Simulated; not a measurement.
# H2O on SnSe2 (001), part 2 of 4

Aim: for SnSe2, adsorb H2O from several starts and take the binding apart.

DFT PBE+D3(BJ), scalar-relativistic, plane waves, PAW.

**3. H2O, upright, over a top (Se) site**

The COD entry's cell or inner coordinates are ideal or old and differ from later refinements, so a difference from it is no clean test against experiment.

Input file input.yaml:

```yaml
crystal:
  lattice:
    - [7.6780971925, 0.0, 0.0]
    - [-3.8390485963, 6.6494272215, 0.0]
    - [0.0, 0.0, 22.7541039983]
  atoms:
    - { symbol: Se, position: [0.3333333333, 0.1666666667, 0.3515849273] }
    - { symbol: Se, position: [0.3333333333, 0.6666666667, 0.3515849273] }
    - { symbol: Se, position: [0.8333333333, 0.1666666667, 0.3515849273] }
    - { symbol: Se, position: [0.8333333333, 0.6666666667, 0.3515849273] }
    - { symbol: Sn, position: [0.0, 0.0, 0.4216383119] }
    - { symbol: Sn, position: [0.0, 0.5, 0.4216383119] }
    - { symbol: Sn, position: [0.5, 0.0, 0.4216383119] }
    - { symbol: Sn, position: [0.5, 0.5, 0.4216383119] }
    - { symbol: Se, position: [0.1666666667, 0.3333333333, 0.4916916966] }
    - { symbol: Se, position: [0.1666666667, 0.8333333333, 0.4916916966] }
    - { symbol: Se, position: [0.6666666667, 0.3333333333, 0.4916916966] }
    - { symbol: Se, position: [0.6666666667, 0.8333333333, 0.4916916966] }
    - { symbol: O, position: [0.2362821038, 0.4191100261, 0.6258652944] }
    - { symbol: H, position: [0.1666666667, 0.3333333333, 0.5914539197] }
    - { symbol: H, position: [0.1666666667, 0.3333333333, 0.660281064] }
    - { symbol: O, position: [0.6638384712, 0.9108278481, 0.6258652944] }
    - { symbol: H, position: [0.6666666667, 0.8333333333, 0.5914539197] }
    - { symbol: H, position: [0.6666666667, 0.8333333333, 0.660281064] }
basis:
  ecutwfc: 420
kpoints:
  mp_grid: { grid: [3, 3, 1] }
hamiltonian:
  xc: pbe
  dispersion: d3bj
scf:
  occupations: { method: gaussian, width: 0.05 }
output:
  forces: true
  eigenvalues: true
relax:
  adjacent_minimum: "off"
  f_tol: 0.04
  max_steps: 100
  constraints: [{ sites: [0, 1, 2, 3] }]
efield:
  axis: 3
  dipole_correction: true
  ramp_width: 0.04
```

On the command line:

```
dft run input.yaml --threads 4 --pin off --max-ram 10240MiB --backend cpu --events-out ev --progress --plain --runs-dir out
```

What it wrote:

```text
Warning: RAYON_NUM_THREADS=4 ignored (pool sized by the plan → 4); use --threads N
[... 11 set-up lines as earlier in the session ...]
Crystal: 18 atoms, lattice volume = 1161.710 Å³
Basis set: ecut = 420 eV, 22583 PW (Γ), exchange–correlation on 108×108×320 points (8 copies of the dense FFT grid, shifted against one another)
Bands: 120, of which v1, the nominal top of the filled ones, is band 100 counted from 1 (99 counted from 0)
[... 1 set-up line as earlier in the session ...]
Space group: P1 (ITA 1), of the structure as read, at distance tolerance 1.1e-4 Å
k-points: 5 of 9 (time reversal used)
[... 12 set-up lines as earlier in the session ...]
SCF iter   1: F=—  HF=-69055.081740 eV  |F-HF|=—  |Δ(HF+E_count)|=         —  Δρ=1.15e-3  dr2=4.28e-2  ethr=1.77e-3  p=0.070 e·Å  D=1.08e-2 V/Å  ΔV_dip=-0.25 eV  dr2_dipole=2.13e-3  V_vac-E_F(+/−)=5.31/5.56 eV  ⟨swp⟩=7.2  Hψ=2398  notcnv=0  defer=35
efield: sawtooth ramp at fractional position 0.9859 (placed from the atoms, in the widest stretch of the axis that holds none; the zero of the levels goes with the place), width 0.0400; the density the first Hamiltonian is built on has a dipole p = 0.070 e·Å; the dipole correction subtracts the counter field D = 1.08e-2 V/Å, which shifts the + side's vacuum level by -0.25 eV against the − side's; the planar-averaged density in the ramp window peaks in size at 1.3e-5 e/Å³
preconditioner: auto → Resta (q_TF=auto, 2.035 Å⁻¹)  ε∞=2.0  [insulator: Δε(μ)=0.785 eV  Ē_g=9.346 eV  σ=0.050 eV  W_gap=1.00  n_scr=176 (ndim 8)  ℏωp=9.5 eV  f_vac=0.668  D(μ)=0.00/eV (n_scr^D=0)  ε∞_Penn≈2.0  vacuum switching on, ρ_ref=6.3e-3 e/Å³]
SCF iter   2: F=—  HF=-69055.070375 eV  |F-HF|=—  |Δ(HF+E_count)|=   1.14e-2  Δρ=7.42e-4  dr2=8.47e-3  ethr=2.14e-5  p=0.001 e·Å  D=1.78e-4 V/Å  ΔV_dip=-0.00 eV  dr2_dipole=4.73e-5  V_vac-E_F(+/−)=5.59/5.59 eV  ⟨swp⟩=2.2  Hψ=859  notcnv=0  defer=80
SCF iter   3: F=—  HF=-69055.069132 eV  |F-HF|=—  |Δ(HF+E_count)|=   1.24e-3  Δρ=3.27e-4  dr2=2.06e-3  ethr=4.23e-6  p=-0.016 e·Å  D=-2.47e-3 V/Å  ΔV_dip=0.06 eV  dr2_dipole=3.94e-4  V_vac-E_F(+/−)=5.66/5.60 eV  ⟨swp⟩=2.0  Hψ=720  notcnv=0  defer=80
SCF iter   4: F=—  HF=-69055.069763 eV  |F-HF|=—  |Δ(HF+E_count)|=   6.31e-4  Δρ=2.19e-4  dr2=3.93e-3  ethr=1.03e-6  p=-0.050 e·Å  D=-7.86e-3 V/Å  ΔV_dip=0.18 eV  dr2_dipole=8.90e-4  V_vac-E_F(+/−)=5.76/5.58 eV  ⟨swp⟩=3.2  Hψ=782  notcnv=0  defer=80
SCF iter   5: F=—  HF=-69055.069380 eV  |F-HF|=—  |Δ(HF+E_count)|=   3.83e-4  Δρ=9.37e-5  dr2=1.73e-4  ethr=1.03e-6  p=-0.042 e·Å  D=-6.62e-3 V/Å  ΔV_dip=0.15 eV  dr2_dipole=1.49e-5  V_vac-E_F(+/−)=5.75/5.60 eV  ⟨swp⟩=2.0  Hψ=613  notcnv=0  defer=80
SCF iter   6: F=-69055.069466 eV  HF=-69055.069441 eV  |F-HF|=2.50e-5  |Δ(HF+E_count)|=   6.12e-5  Δρ=3.82e-5  dr2=1.70e-5  ethr=2.00e-8  p=-0.044 e·Å  D=-6.79e-3 V/Å  ΔV_dip=0.15 eV  dr2_dipole=7.69e-7  V_vac-E_F(+/−)=5.76/5.60 eV  ⟨swp⟩=14.6  Hψ=3202  notcnv=0
SCF 1 converged in 6 iterations: F = -69055.069466 eV  dr2 = 1.70e-5
relax step   1: F+E_penalty+E_count = -69055.06946573 eV  Δ(F+E_penalty+E_count) = +0.000e0 eV  max|allowed force component| = 7.899e-1 eV/Å  Δτ_max = 0.0000 Å  (6 SCF iters, dr2 threshold 4.00e-5 eV, accepted)
[... from here on, the SCF cycles and remarks between the steps are left out ...]
relax step   2: F+E_penalty+E_count = -69055.11295795 eV  Δ(F+E_penalty+E_count) = -4.349e-2 eV  max|allowed force component| = 2.165e0 eV/Å  Δτ_max = 0.1986 Å  (7 SCF iters, dr2 threshold 3.90e-5 eV, accepted)
relax step   3: F+E_penalty+E_count = -69055.12776006 eV  Δ(F+E_penalty+E_count) = -1.480e-2 eV  max|allowed force component| = 3.128e0 eV/Å  Δτ_max = 0.1921 Å  (6 SCF iters, dr2 threshold 1.00e-4 eV, accepted)
relax step   4: F+E_penalty+E_count = -69055.31224619 eV  Δ(F+E_penalty+E_count) = -1.845e-1 eV  max|allowed force component| = 3.572e-1 eV/Å  Δτ_max = 0.2000 Å  (7 SCF iters, dr2 threshold 1.00e-4 eV, accepted)
relax step   5: F+E_penalty+E_count = -69055.32649403 eV  Δ(F+E_penalty+E_count) = -1.425e-2 eV  max|allowed force component| = 7.817e-2 eV/Å  Δτ_max = 0.1101 Å  (8 SCF iters, dr2 threshold 7.97e-6 eV, accepted)
relax step   6: F+E_penalty+E_count = -69055.33296296 eV  Δ(F+E_penalty+E_count) = -6.469e-3 eV  max|allowed force component| = 3.308e-2 eV/Å  Δτ_max = 0.1234 Å  (10 SCF iters, accepted)
relax step   7: F+E_penalty+E_count = -69055.31848464 eV  Δ(F+E_penalty+E_count) = +1.448e-2 eV  max|allowed force component| = 6.618e-1 eV/Å  Δτ_max = 0.1978 Å  (9 SCF iters, rejected (line search))
relax step   8: F+E_penalty+E_count = -69055.33530770 eV  Δ(F+E_penalty+E_count) = -2.345e-3 eV  max|allowed force component| = 1.218e-1 eV/Å  Δτ_max = 0.0965 Å  (8 SCF iters, accepted)
relax step   9: F+E_penalty+E_count = -69055.33441599 eV  Δ(F+E_penalty+E_count) = +8.917e-4 eV  max|allowed force component| = 4.497e-1 eV/Å  Δτ_max = 0.0963 Å  (8 SCF iters, dr2 threshold 2.66e-6 eV, rejected (line search))
relax step  10: F+E_penalty+E_count = -69055.33752940 eV  Δ(F+E_penalty+E_count) = -2.222e-3 eV  max|allowed force component| = 8.910e-2 eV/Å  Δτ_max = 0.0470 Å  (8 SCF iters, accepted)
relax step  11: F+E_penalty+E_count = -69055.33962421 eV  Δ(F+E_penalty+E_count) = -2.095e-3 eV  max|allowed force component| = 4.801e-2 eV/Å  Δτ_max = 0.0488 Å  (7 SCF iters, dr2 threshold 4.25e-6 eV, accepted)
relax step  12: F+E_penalty+E_count = -69055.34355225 eV  Δ(F+E_penalty+E_count) = -3.928e-3 eV  max|allowed force component| = 7.768e-2 eV/Å  Δτ_max = 0.0735 Å  (8 SCF iters, accepted)
relax step  13: F+E_penalty+E_count = -69055.35168593 eV  Δ(F+E_penalty+E_count) = -8.134e-3 eV  max|allowed force component| = 1.655e-1 eV/Å  Δτ_max = 0.1108 Å  (7 SCF iters, dr2 threshold 1.75e-6 eV, accepted)
relax step  14: F+E_penalty+E_count = -69055.36589669 eV  Δ(F+E_penalty+E_count) = -1.421e-2 eV  max|allowed force component| = 4.148e-1 eV/Å  Δτ_max = 0.1649 Å  (7 SCF iters, dr2 threshold 2.74e-5 eV, accepted)
relax step  15: F+E_penalty+E_count = -69055.37290687 eV  Δ(F+E_penalty+E_count) = -7.010e-3 eV  max|allowed force component| = 6.071e-1 eV/Å  Δτ_max = 0.1984 Å  (6 SCF iters, dr2 threshold 1.00e-4 eV, accepted)
relax step  16: F+E_penalty+E_count = -69055.39067636 eV  Δ(F+E_penalty+E_count) = -1.777e-2 eV  max|allowed force component| = 1.584e-1 eV/Å  Δτ_max = 0.2000 Å  (7 SCF iters, dr2 threshold 1.00e-4 eV, accepted)
relax step  17: F+E_penalty+E_count = -69055.39508481 eV  Δ(F+E_penalty+E_count) = -4.408e-3 eV  max|allowed force component| = 1.128e-1 eV/Å  Δτ_max = 0.1028 Å  (8 SCF iters, dr2 threshold 1.71e-6 eV, accepted)
relax step  18: F+E_penalty+E_count = -69055.40819942 eV  Δ(F+E_penalty+E_count) = -1.311e-2 eV  max|allowed force component| = 1.933e-1 eV/Å  Δτ_max = 0.2000 Å  (9 SCF iters, accepted)
relax step  19: F+E_penalty+E_count = -69055.41727679 eV  Δ(F+E_penalty+E_count) = -9.077e-3 eV  max|allowed force component| = 1.246e-1 eV/Å  Δτ_max = 0.2000 Å  (6 SCF iters, dr2 threshold 1.90e-5 eV, accepted)
relax step  20: F+E_penalty+E_count = -69055.30595807 eV  Δ(F+E_penalty+E_count) = +1.113e-1 eV  max|allowed force component| = 2.536e0 eV/Å  Δτ_max = 0.1931 Å  (7 SCF iters, dr2 threshold 6.45e-6 eV, rejected (line search))
relax step  21: F+E_penalty+E_count = -69055.42691795 eV  Δ(F+E_penalty+E_count) = -9.641e-3 eV  max|allowed force component| = 1.276e-1 eV/Å  Δτ_max = 0.0965 Å  (10 SCF iters, accepted)
relax step  22: F+E_penalty+E_count = -69055.42961786 eV  Δ(F+E_penalty+E_count) = -2.700e-3 eV  max|allowed force component| = 5.571e-1 eV/Å  Δτ_max = 0.0974 Å  (7 SCF iters, dr2 threshold 6.77e-6 eV, accepted)
relax step  23: F+E_penalty+E_count = -69055.44478932 eV  Δ(F+E_penalty+E_count) = -1.517e-2 eV  max|allowed force component| = 8.054e-2 eV/Å  Δτ_max = 0.1500 Å  (6 SCF iters, dr2 threshold 1.00e-4 eV, accepted)
relax step  24: F+E_penalty+E_count = -69055.45102003 eV  Δ(F+E_penalty+E_count) = -6.231e-3 eV  max|allowed force component| = 4.037e-2 eV/Å  Δτ_max = 0.2000 Å  (11 SCF iters, accepted)
relax step  25: F+E_penalty+E_count = -69055.45161800 eV  Δ(F+E_penalty+E_count) = -5.980e-4 eV  max|allowed force component| = 3.940e-2 eV/Å  Δτ_max = 0.0174 Å  (7 SCF iters, accepted)
relax step  26: F+E_penalty+E_count = -69055.42833896 eV  Δ(F+E_penalty+E_count) = +2.328e-2 eV  max|allowed force component| = 1.326e0 eV/Å  Δτ_max = 0.1952 Å  (9 SCF iters, rejected (line search))
relax step  27: F+E_penalty+E_count = -69055.45395116 eV  Δ(F+E_penalty+E_count) = -2.333e-3 eV  max|allowed force component| = 4.922e-2 eV/Å  Δτ_max = 0.0934 Å  (9 SCF iters, accepted)
relax step  28: F+E_penalty+E_count = -69055.44726097 eV  Δ(F+E_penalty+E_count) = +6.690e-3 eV  max|allowed force component| = 6.247e-1 eV/Å  Δτ_max = 0.0954 Å  (10 SCF iters, dr2 threshold 2.31e-6 eV, rejected (line search))
relax step  29: F+E_penalty+E_count = -69055.45543696 eV  Δ(F+E_penalty+E_count) = -1.486e-3 eV  max|allowed force component| = 4.038e-2 eV/Å  Δτ_max = 0.0477 Å  (8 SCF iters, accepted)
relax step  30: F+E_penalty+E_count = -69055.45642445 eV  Δ(F+E_penalty+E_count) = -9.875e-4 eV  max|allowed force component| = 5.564e-2 eV/Å  Δτ_max = 0.0500 Å  (8 SCF iters, accepted)
relax step  31: F+E_penalty+E_count = -69055.45734681 eV  Δ(F+E_penalty+E_count) = -9.224e-4 eV  max|allowed force component| = 1.192e-1 eV/Å  Δτ_max = 0.0732 Å  (7 SCF iters, dr2 threshold 2.08e-6 eV, accepted)
relax step  32: F+E_penalty+E_count = -69055.45726354 eV  Δ(F+E_penalty+E_count) = +8.327e-5 eV  max|allowed force component| = 1.625e-1 eV/Å  Δτ_max = 0.1105 Å  (6 SCF iters, dr2 threshold 1.42e-5 eV, rejected (line search))
relax step  33: F+E_penalty+E_count = -69055.45734738 eV  Δ(F+E_penalty+E_count) = -5.734e-7 eV  max|allowed force component| = 1.193e-1 eV/Å  Δτ_max = 0.0000 Å  (8 SCF iters, accepted)
relax step  34: F+E_penalty+E_count = -69055.45726029 eV  Δ(F+E_penalty+E_count) = +8.710e-5 eV  max|allowed force component| = 1.633e-1 eV/Å  Δτ_max = 0.1105 Å  (6 SCF iters, dr2 threshold 1.42e-5 eV, rejected (line search))
relax step  35: F+E_penalty+E_count = -69055.45806592 eV  Δ(F+E_penalty+E_count) = -7.185e-4 eV  max|allowed force component| = 6.747e-2 eV/Å  Δτ_max = 0.0546 Å  (8 SCF iters, accepted)
relax step  36: F+E_penalty+E_count = -69055.45862113 eV  Δ(F+E_penalty+E_count) = -5.552e-4 eV  max|allowed force component| = 3.411e-2 eV/Å  Δτ_max = 0.0549 Å  (8 SCF iters, accepted)
relax step  37: F+E_penalty+E_count = -69055.45954875 eV  Δ(F+E_penalty+E_count) = -9.276e-4 eV  max|allowed force component| = 2.210e-2 eV/Å  Δτ_max = 0.0823 Å  (10 SCF iters, accepted)
SCF converged after 10 iterations
Free energy (F): -69055.459549 eV
Harris-Foulkes:  -69055.459549 eV  (|F-HF|=1.60e-10)
Internal energy: -69055.459549 eV  (E = F + TS)
E sigma→0 (E₀):  -69055.459549 eV
Fermi energy:    -1.692507 eV
Dipole field:    D = -0.000819 V/Å  (p = -0.005261 e·Å, saw-weighted, corrected)
Work function:   Φ+ = 5.6335 eV   Φ− = 5.6149 eV
Levels:          The Fermi level and band energies are counted from a zero that moves with the ramp; work functions are not
--- Per-component energies (eV) ---
  E_band       = -5431.310946
  E_kinetic    = 2099.468901
  E_local      = -167666.718522  (includes V_loc(G=0)·N_el)
  E_nonlocal   = -4786.419178
  E_hartree    = 83045.674893
  E_xc         = -2537.865749
  E_vxc        = -1393.052862  (∫ρ·V_xc dr)
  E_paw        = -32174.748919  (= ΣΔE_a)
  E_vpaw       = 224.318094  (= ΣTr[D̂ρ^β])
  E_aug_tail   = -0.004767  (compensation charges beyond the density's cutoff)
  E_efield     = 0.000002  (sawtooth field / dipole correction)
  E_vefield    = -0.252115  (∫n·V_field dr)
  E_ewald      = 52968.380688
  E_disp       = -3.226898  (pairwise vdW)
  E_smearing   = -0.000000  (= −TS)
  E_closure    = 0.000000  (closes the sum)
  Σ components = -69055.459549   (vs F -69055.459549, Δ=0.00e0)
--- Forces (eV/Å), atoms counted from 1 ---
  atom   1  Se    -0.01374862     0.01920427     0.04688620
  atom   2  Se    -0.02697324     0.00104744     0.01939189
  atom   3  Se     0.01839045     0.00956483     0.04977460
  atom   4  Se     0.02313807    -0.03725079    -0.10652819
  atom   5  Sn    -0.00122318     0.00305816     0.00006538
  atom   6  Sn     0.00443214    -0.00005842    -0.00095168
  atom   7  Sn     0.00172171    -0.00253530    -0.00313649
  atom   8  Sn    -0.00417216     0.00226944     0.00074088
  atom   9  Se     0.00051089     0.00151173     0.00384882
  atom  10  Se    -0.00022617    -0.00094905    -0.00339007
  atom  11  Se    -0.00116343    -0.00032196     0.00095117
  atom  12  Se     0.00084192    -0.00379534    -0.00153836
  atom  13  O     -0.00130870    -0.02209913     0.00099445
  atom  14  H     -0.00153247     0.01195200     0.01399155
  atom  15  H      0.00545605     0.00988034    -0.01272973
  atom  16  O      0.00794507    -0.00887093     0.00229180
  atom  17  H     -0.02152617     0.01024197    -0.00630238
  atom  18  H      0.00943092     0.00717141    -0.00436290
  max |Σ_I F_I| component: 2.07e-5 eV/Å
--- Band table (eV; the first three rows and the last of 5) ---
  k-point 0: bands = ["-48.7508", "-48.7506", "-48.7482", "-48.7479", "-48.7430", "-48.7427", "-48.7413", "-48.7410", "-48.7382", "-48.7378", "-48.7347", "-48.7347", "-48.7344", "-48.7342", "-48.7289", "-48.7262", "-48.7262", "-48.7259", "-48.7231", "-48.7211", "-48.7181", "-48.7181", "-48.7160", "-48.7152", "-48.7141", "-48.7135", "-48.7128", "-48.7119", "-48.7090", "-48.7079", "-48.7074", "-48.7062", "-48.7059", "-48.7048", "-48.7032", "-48.6999", "-48.6993", "-48.6977", "-48.6960", "-48.6892", "-23.2712", "-23.2652", "-23.2561", "-23.2195", "-23.2157", "-23.2028", "-23.2022", "-23.1957", "-23.1927", "-23.1879", "-23.1865", "-23.1829", "-23.1693", "-23.1670", "-23.1621", "-23.1562", "-23.1499", "-23.1464", "-23.1432", "-23.1350", "-21.8087", "-20.7059", "-15.5275", "-14.2289", "-14.0650", "-14.0441", "-14.0346", "-13.6804", "-13.6616", "-13.6548", "-9.6137", "-9.0294", "-9.0222", "-9.0186", "-8.5997", "-7.6791", "-6.4340", "-6.4158", "-6.4138", "-6.1319", "-4.8332", "-4.3856", "-4.3649", "-4.3557", "-4.2655", "-4.2627", "-4.2564", "-3.8027", "-3.2565", "-2.9522", "-2.7997", "-2.7791", "-2.5843", "-2.5383", "-2.5297", "-2.4161", "-2.4076", "-2.3971", "-2.1512", "-2.1496", "-1.3070", "-1.2933", "-1.2599", "-0.4924", "1.0210", "1.9779", "2.0191", "2.0321", "2.5287", "2.5402", "2.6380", "3.2509", "3.3146", "3.3324", "3.5336", "3.5572", "3.5677", "3.5816", "3.6594", "3.6766"]
[... 3 lines left out ...]
--- Relaxed structure (37 steps of the walk, 30 accepted, 0 SCFs on fresh bases) ---
  F+E_penalty+E_count = -69055.45954875 eV   max|allowed force component| = 2.210e-2 eV/Å
  atoms:
    - { symbol: Se, position: [0.3333333333, 0.16666666670000002, 0.35158492730000007] }
    - { symbol: Se, position: [0.33333333330000003, 0.6666666667000001, 0.35158492730000007] }
    - { symbol: Se, position: [0.8333333333000003, 0.16666666670000002, 0.35158492730000007] }
    - { symbol: Se, position: [0.8333333333000001, 0.6666666667000001, 0.35158492730000007] }
    - { symbol: Sn, position: [-0.001143613634294171, -0.002185528631929731, 0.4212575231606107] }
    - { symbol: Sn, position: [-0.00017943063870068388, 0.5008609830972806, 0.421728192968317] }
    - { symbol: Sn, position: [0.49985644770513465, -0.00025670770006387477, 0.42196627777819873] }
    - { symbol: Sn, position: [0.5010242968100169, 0.500748398027326, 0.4218470530136955] }
    - { symbol: Se, position: [0.16664425642043926, 0.33402072753972106, 0.4916299558054677] }
    - { symbol: Se, position: [0.16604263717524614, 0.8346691670003592, 0.49196033541697615] }
    - { symbol: Se, position: [0.6669156626183719, 0.33305924430121764, 0.4919377659982964] }
    - { symbol: Se, position: [0.6668197513940403, 0.8325934907449648, 0.4918030122009827] }
    - { symbol: O, position: [0.3049451297969107, 0.6410071281906325, 0.6213149659259727] }
    - { symbol: H, position: [0.27124077614705827, 0.5493517366091978, 0.5880809243667138] }
    - { symbol: H, position: [0.21536893467468157, 0.5583681628389724, 0.652467437300545] }
    - { symbol: O, position: [0.7092029083944336, 0.9750415857672647, 0.6375763202027342] }
    - { symbol: H, position: [0.7880920364209527, 0.910376645074266, 0.644618914090934] }
    - { symbol: H, position: [0.5714865878537068, 0.861967981984151, 0.633305626463171] }
```

It took 13 min on 4 threads of Arm Neoverse V2, shared host; peak memory 3.1 GiB.

Step by step:

```
step  E - E(step 1) (eV/cell)  largest force component (eV/Å)
   1                   0.0000                          0.7899
   2                  -0.0435                          2.1648
   3                  -0.0583                          3.1276
   4                  -0.2428                          0.3572
   5                  -0.2570                          0.0782
   6                  -0.2635                          0.0331
   7                  -0.2490                          0.6618
   8                  -0.2658                          0.1218
   9                  -0.2649                          0.4497
  10                  -0.2681                          0.0891
  11                  -0.2702                          0.0480
  12                  -0.2741                          0.0777
  13                  -0.2822                          0.1655
  14                  -0.2964                          0.4148
  15                  -0.3034                          0.6071
  16                  -0.3212                          0.1584
  17                  -0.3256                          0.1128
  18                  -0.3387                          0.1933
  19                  -0.3478                          0.1246
  20                  -0.2365                          2.5363
  21                  -0.3575                          0.1276
  22                  -0.3602                          0.5571
  23                  -0.3753                          0.0805
  24                  -0.3816                          0.0404
  25                  -0.3822                          0.0394
  26                  -0.3589                          1.3262
  27                  -0.3845                          0.0492
  28                  -0.3778                          0.6247
  29                  -0.3860                          0.0404
  30                  -0.3870                          0.0556
  31                  -0.3879                          0.1192
  32                  -0.3878                          0.1625
  33                  -0.3879                          0.1193
  34                  -0.3878                          0.1633
  35                  -0.3886                          0.0675
  36                  -0.3892                          0.0341
  37                  -0.3901                          0.0221
```

Step 1 is the start. Steps 7, 9, 20, 26, 28, 32, 34 were tried and not accepted.

Read from this run: gap on the mesh 0.78 eV; ionisation potential 6.02 eV (top face), 6.01 eV (bottom face); electron affinity 5.25 eV (top face), 5.23 eV (bottom face); dipole along +c -0.005 e·Å per cell.

Plane-averaged electrostatic potential energy of an electron across the slab, counted from the valence-band top:

(z (Å), V (eV)): (2.28, 6.01), (2.56, 6.01), (3.13, 6.01), (3.41, 6.01), (3.70, 6.01), (4.27, 6.01), (4.55, 6.00), (4.84, 6.00), (5.40, 5.99), (5.69, 5.96), (5.97, 5.91), (6.54, 5.46), (6.83, 4.74), (7.11, 2.90), (7.68, -1.19), (7.96, -1.87), (8.25, -2.47), (8.82, -3.84), (9.10, -3.08), (9.39, -1.35), (9.95, -2.31), (10.24, -3.62), (10.52, -3.68), (11.09, -2.15), (11.38, -1.56), (11.66, -0.64), (11.95, 1.49), (12.51, 5.16), (12.80, 5.57), (13.08, 5.60), (13.65, 5.14), (13.94, 4.36), (14.22, 3.21), (14.79, 3.57), (15.07, 4.90), (15.36, 5.67), (15.93, 5.97), (16.21, 6.00), (16.50, 6.02), (17.07, 6.02), (17.35, 6.02), (17.63, 6.02), (18.20, 6.02), (18.49, 6.02), (18.77, 6.02), (19.34, 6.02), (19.63, 6.02), (19.91, 6.02), (20.48, 6.02), (20.76, 6.02)

(Continued in part 3 of 4.)
